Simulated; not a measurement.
**YSn3: response to strain**

Aim: deform YSn3 (equal xx and yy strain of +1 %) and compute stress, forces and field gradients with LAPW, PAW and all-electron datasets made for the crystal.

Program: an electronic-structure code. Level of theory: DFT PBEsol, scalar-relativistic. These are calculated values, not measurements.

## (1) The structure to begin with

Symmetry: Pm-3m, No. 221, cubic system. Conventional cell: a = 4.666 Å, b = 4.666 Å, c = 4.666 Å, α = 90.00°, β = 90.00°, γ = 90.00°. Y (site symmetry m-3m) has 12 Sn at 3.30 Å in its first shell of neighbours. Sn (site symmetry 4/mmm) is surrounded by 8 Sn at 3.30 Å and 4 Y at 3.30 Å.

Coordinates:

```cif
data_structure
_symmetry_space_group_name_H-M 'Pm-3m'
_symmetry_Int_Tables_number 221
_cell_length_a 4.6660
_cell_length_b 4.6660
_cell_length_c 4.6660
_cell_angle_alpha 90.000
_cell_angle_beta 90.000
_cell_angle_gamma 90.000
_cell_volume 101.59
loop_
_atom_site_label
_atom_site_type_symbol
_atom_site_symmetry_multiplicity
_atom_site_Wyckoff_symbol
_atom_site_fract_x
_atom_site_fract_y
_atom_site_fract_z
_atom_site_occupancy
Y1 Y 1 a 0.00000 0.00000 0.00000 1
Sn1 Sn 3 c 0.00000 0.50000 0.50000 1
```

The file gives the conventional cell by its symmetry; the runs use the cell typed in the input.

Atoms are numbered in the order of the input: Y1, Sn2, Sn3, Sn4.

## (2) The deformed structure

Space group Pm-3m before, P4/mmm after.

## (3) Full-potential LAPW

Input file input.yaml:

```yaml
crystal:
  lattice:
    - [4.71266, 0.0, 0.0]
    - [0.0, 4.71266, 0.0]
    - [0.0, 0.0, 4.666]
  atoms:
    - { symbol: "Y", position: [0.0, 0.0, 0.0] }
    - { symbol: Sn, position: [0.0, 0.5, 0.5] }
    - { symbol: Sn, position: [0.5, 0.0, 0.5] }
    - { symbol: Sn, position: [0.5, 0.5, 0.0] }
kpoints:
  mp_grid: { grid: [8, 8, 8] }
  band_path:
    path:
      - [0.0, 0.0, 0.0]
      - [0.0, 0.5, 0.0]
      - [0.5, 0.5, 0.0]
      - [0.0, 0.0, 0.0]
      - [0.0, 0.0, 0.5]
      - [0.0, 0.5, 0.5]
      - [0.5, 0.5, 0.5]
      - [0.0, 0.0, 0.5]
      - [0.0, 0.5, 0.0]
    npoints: 5
scf:
  occupations: { method: fermi_dirac, width: 0.05 }
hamiltonian:
  xc: pbesol
  pseudopotentials: { kind: all_electron, lapw: { basis_error: 0.001 } }
output:
  forces: true
  stress: true
  eigenvalues: true
```

On the command line:

```
> dft run input.yaml --threads 1 --pin off --max-ram 4096MiB --backend cpu --events-out ev --progress --plain --runs-dir out
```

Standard output, shortened:

```text
LAPW: plane waves up to 6.609 Å⁻¹, error target 1.0e-3 eV per atom; small_component_spin mean_spin; Y in spheres of 1.658 Å, 21 of its electrons in bands, Dirac shells []; Sn in spheres of 1.658 Å, 22 of its electrons in bands, Dirac shells []
[...]
Pseudopotentials: kind: all_electron
Pseudopotential: Y, LAPW, valence charge 21, Koelling and Harmon's equation, gaussian nucleus
Pseudopotential: Sn, LAPW, valence charge 22, Koelling and Harmon's equation, gaussian nucleus
Functional definition: PBEsol
[...]
Crystal: 4 atoms, lattice volume = 103.628 Å³
Basis set: ecut = 166.42652517777503 eV, 485 PW (Γ), exchange–correlation at level 2
Bands: 53, of which v1, the nominal top of the filled ones, is band 44 counted from 1 (43 counted from 0)
Symmetry: 16 space group operations
Space group: P4/mmm (ITA 123), of the structure as read, at distance tolerance 4.7e-5 Å
k-points: 75 of 512
[...]
SCF iter   1: F=—  HF=-596112.965497 eV  |F-HF|=—  |Δ(HF+E_count)|=         —  Δρ=9.12e-3  dr2=1.44e-1  ethr=1.65e-4  ⟨swp⟩=3.0  Hψ=25631  notcnv=0
[...]
the basis was enlarged: its passes take 125.1 KiB over the memory plan, 1 of 1 planned eigensolver slots
[...]
SCF iter  11: F=-596112.821434 eV  HF=-596112.821434 eV  |F-HF|=3.12e-8  |Δ(HF+E_count)|=   3.84e-9  Δρ=1.69e-6  dr2=7.91e-9  ethr=4.49e-11  ⟨swp⟩=2.6  Hψ=12165  notcnv=0
[...]
NSCF: frozen V_eff on 41 k-points
SCF converged after 11 iterations
Free energy (F): -596112.821434 eV
[...]
E sigma→0 (E₀):  -596112.811225 eV
Entropy (-TS):   -0.020417 eV (-5.104 meV/atom)
Fermi energy:    14.659690 eV
[...]
--- Forces (eV/Å), atoms counted from 1 ---
  atom   1  Y     -0.00000000    -0.00000000     0.00000000
  atom   2  Sn     0.00000000     0.00000000     0.00000000
  atom   3  Sn    -0.00000000     0.00000000     0.00000000
  atom   4  Sn     0.00000000     0.00000000     0.00000000
[...]
--- Stress (GPa, compression-positive) ---
       -2.004266       0.000000       0.000000
        0.000000      -2.004266       0.000000
        0.000000       0.000000      -1.962260
  P = ⅓ Tr σ = -1.9903 GPa (-19.903 kbar)
--- Band table (eV; the first three rows and the last of 75) ---
[...]
```

Run time: 98 s. Hardware: 1 thread of Arm Neoverse V1, shared host; peak memory 0.7 GiB.

This run gives: pressure -1.99 GPa; no gap.

## (4) PAW with frozen cores

Input file input.yaml:

```yaml
crystal:
  lattice:
    - [4.71266, 0.0, 0.0]
    - [0.0, 4.71266, 0.0]
    - [0.0, 0.0, 4.666]
  atoms:
    - { symbol: "Y", position: [0.0, 0.0, 0.0] }
    - { symbol: Sn, position: [0.0, 0.5, 0.5] }
    - { symbol: Sn, position: [0.5, 0.0, 0.5] }
    - { symbol: Sn, position: [0.5, 0.5, 0.0] }
kpoints:
  mp_grid: { grid: [8, 8, 8] }
scf:
  occupations: { method: fermi_dirac, width: 0.05 }
hamiltonian:
  xc: pbesol
  pseudopotentials: { kind: paw }
output:
  forces: true
  stress: true
  eigenvalues: true
  efg: { contact_densities: true }
```

On the command line:

```
> dft run input.yaml --threads 1 --pin off --max-ram 4096MiB --backend cpu --events-out ev --progress --plain --runs-dir out
```

Standard output, shortened:

```text
Y, Sn: output.efg is read without spin–orbit coupling, which moves field gradients at and beside such atoms by some per cent and up to a factor of two; PAW files take it under magnetization.noncollinear and magnetization.spin_orbit
[...]
Pseudopotentials: kind: paw
Pseudopotential: Y, paw, valence charge 11, recommended cutoff 420 eV (normal)
Pseudopotential: Sn, paw, valence charge 14, recommended cutoff 420 eV (normal)
Functional definition: PBEsol
[...]
Crystal: 4 atoms, lattice volume = 103.628 Å³
Basis set: ecut = 420 eV, 2007 PW (Γ), exchange–correlation on 64×64×64 points (8 copies of the dense FFT grid, shifted against one another)
Bands: 32, of which v1, the nominal top of the filled ones, is band 27 counted from 1 (26 counted from 0)
Symmetry: 16 space group operations
Space group: P4/mmm (ITA 123), of the structure as read, at distance tolerance 4.7e-5 Å
k-points: 75 of 512
[...]
--- Stress (GPa, compression-positive) ---
       -2.006197       0.000000       0.000000
        0.000000      -2.006197       0.000000
        0.000000       0.000000      -1.964016
  P = ⅓ Tr σ = -1.9921 GPa (-19.921 kbar)
--- PAW observables at the nuclei: V_zz in 10²¹ V/m², potentials from the cell's mean, atoms counted from 1 ---
  atom   1  Y  V_zz =    -0.162103   η = 0.0000   by run symmetry: allowed
            electrostatic potential = -5717.480494 V   contact ρ = 443145.783801 e/Å³
  atom   2  Sn V_zz =   +14.594529   η = 0.0126   by run symmetry: allowed
            electrostatic potential = -8175.409403 V   contact ρ = 1234622.262904 e/Å³
  atom   3  Sn V_zz =   +14.594529   η = 0.0126   by run symmetry: allowed
            electrostatic potential = -8175.409403 V   contact ρ = 1234622.262904 e/Å³
  atom   4  Sn V_zz =   +13.693855   η = 0.0000   by run symmetry: allowed
            electrostatic potential = -8175.396429 V   contact ρ = 1234622.086442 e/Å³
--- Band table (eV; the first three rows and the last of 75) ---
[...]
```

It took 15 s on 1 thread of Arm Neoverse V1, shared host; peak memory 0.52 GiB.

Read from it: pressure -1.99 GPa; no gap; Vzz Y1 -0.16 (η = 0.00), Sn2 14.59 (η = 0.01), Sn4 13.69 (η = 0.00) (10²¹ V/m²).

## (5) All-electron PAW on datasets made for the crystal

input.yaml: that of step 4 with these lines changed.

```diff
@@ -16,3 +16,3 @@
   xc: pbesol
-  pseudopotentials: { kind: paw }
+  pseudopotentials: { kind: all_electron, datasets: crystal }
 output:
```

On the command line:

```
> dft run input.yaml --threads 1 --pin off --max-ram 4096MiB --backend cpu --events-out ev --progress --plain --runs-dir out
```

Standard output, shortened:

```text
[...]
Y, Sn: output.efg is read without spin–orbit coupling, which moves field gradients at and beside such atoms by some per cent and up to a factor of two; PAW files take it under magnetization.noncollinear and magnetization.spin_orbit
[...]
Pseudopotentials: kind: all_electron
Pseudopotential: Y, paw, valence charge 11, recommended cutoff 240 eV (normal), Koelling and Harmon's equation, gaussian nucleus
Pseudopotential: Sn, paw, valence charge 14, recommended cutoff 240 eV (normal), Koelling and Harmon's equation, gaussian nucleus
Functional definition: PBEsol
[...]
Crystal: 4 atoms, lattice volume = 103.628 Å³
Basis set: ecut = 240 eV, 879 PW (Γ), exchange–correlation on 48×48×48 points (8 copies of the dense FFT grid, shifted against one another)
Bands: 32, of which v1, the nominal top of the filled ones, is band 27 counted from 1 (26 counted from 0)
[...]
--- Stress (GPa, compression-positive) ---
       -2.005347       0.000000       0.000000
        0.000000      -2.005347       0.000000
        0.000000       0.000000      -1.963491
  P = ⅓ Tr σ = -1.9914 GPa (-19.914 kbar)
--- PAW observables at the nuclei: V_zz in 10²¹ V/m², potentials from the cell's mean, atoms counted from 1 ---
  atom   1  Y  V_zz =    -0.160315   η = 0.0000   by run symmetry: allowed
            electrostatic potential = -5715.611261 V   contact ρ = 443210.614265 e/Å³
  atom   2  Sn V_zz =   +14.711092   η = 0.0126   by run symmetry: allowed
            electrostatic potential = -8173.477108 V   contact ρ = 1234522.051986 e/Å³
  atom   3  Sn V_zz =   +14.711092   η = 0.0126   by run symmetry: allowed
            electrostatic potential = -8173.477108 V   contact ρ = 1234522.051993 e/Å³
  atom   4  Sn V_zz =   +13.808001   η = 0.0000   by run symmetry: allowed
            electrostatic potential = -8173.464081 V   contact ρ = 1234521.879856 e/Å³
--- Band table (eV; the first three rows and the last of 75) ---
[...]
```

Run time: 29 s. Hardware: 1 thread of Arm Neoverse V1, shared host; peak memory 0.73 GiB.

Read from it: pressure -1.99 GPa; no gap; Vzz Y1 -0.16 (η = 0.00), Sn2 14.71 (η = 0.01), Sn4 13.81 (η = 0.00) (10²¹ V/m²).

## (6) Side by side

Stress (GPa, compression positive):

| method | xx | yy | zz | yz | xz | xy |
| --- | --- | --- | --- | --- | --- | --- |
| LAPW | -2.00 | -2.00 | -1.96 | 0.00 | 0.00 | 0.00 |
| PAW | -2.01 | -2.01 | -1.96 | 0.00 | 0.00 | 0.00 |
| crystal datasets | -2.01 | -2.01 | -1.96 | 0.00 | 0.00 | 0.00 |

```
          method  pressure (GPa)  Vzz Y1 (10²¹ V/m²)  Vzz Sn2 (10²¹ V/m²)  Vzz Sn4 (10²¹ V/m²)  SCF cycles, by the record's count
            LAPW           -1.99                   –                    –                    –                                 11
             PAW           -1.99               -0.16                14.59                13.69                                  6
crystal datasets           -1.99               -0.16                14.71                13.81                                  9
```

## (7) What came out

| quantity | value |
| --- | --- |
| pressure | LAPW -1.99, PAW -1.99, crystal datasets -1.99 GPa |
| largest shear or deviatoric stress (LAPW) | 0.03 GPa |

What this shows: The largest part of the stress beyond the pressure is 0.03 GPa in size, in the zz component; the atoms are carried along and not relaxed. No run of the undeformed cell stands beside it, so pressure and stress hold what the given cell had before the change, as far as its symmetry allows. PAW: stress within 0.01 GPa of LAPW. Crystal datasets: stress within 0.01 GPa of LAPW.
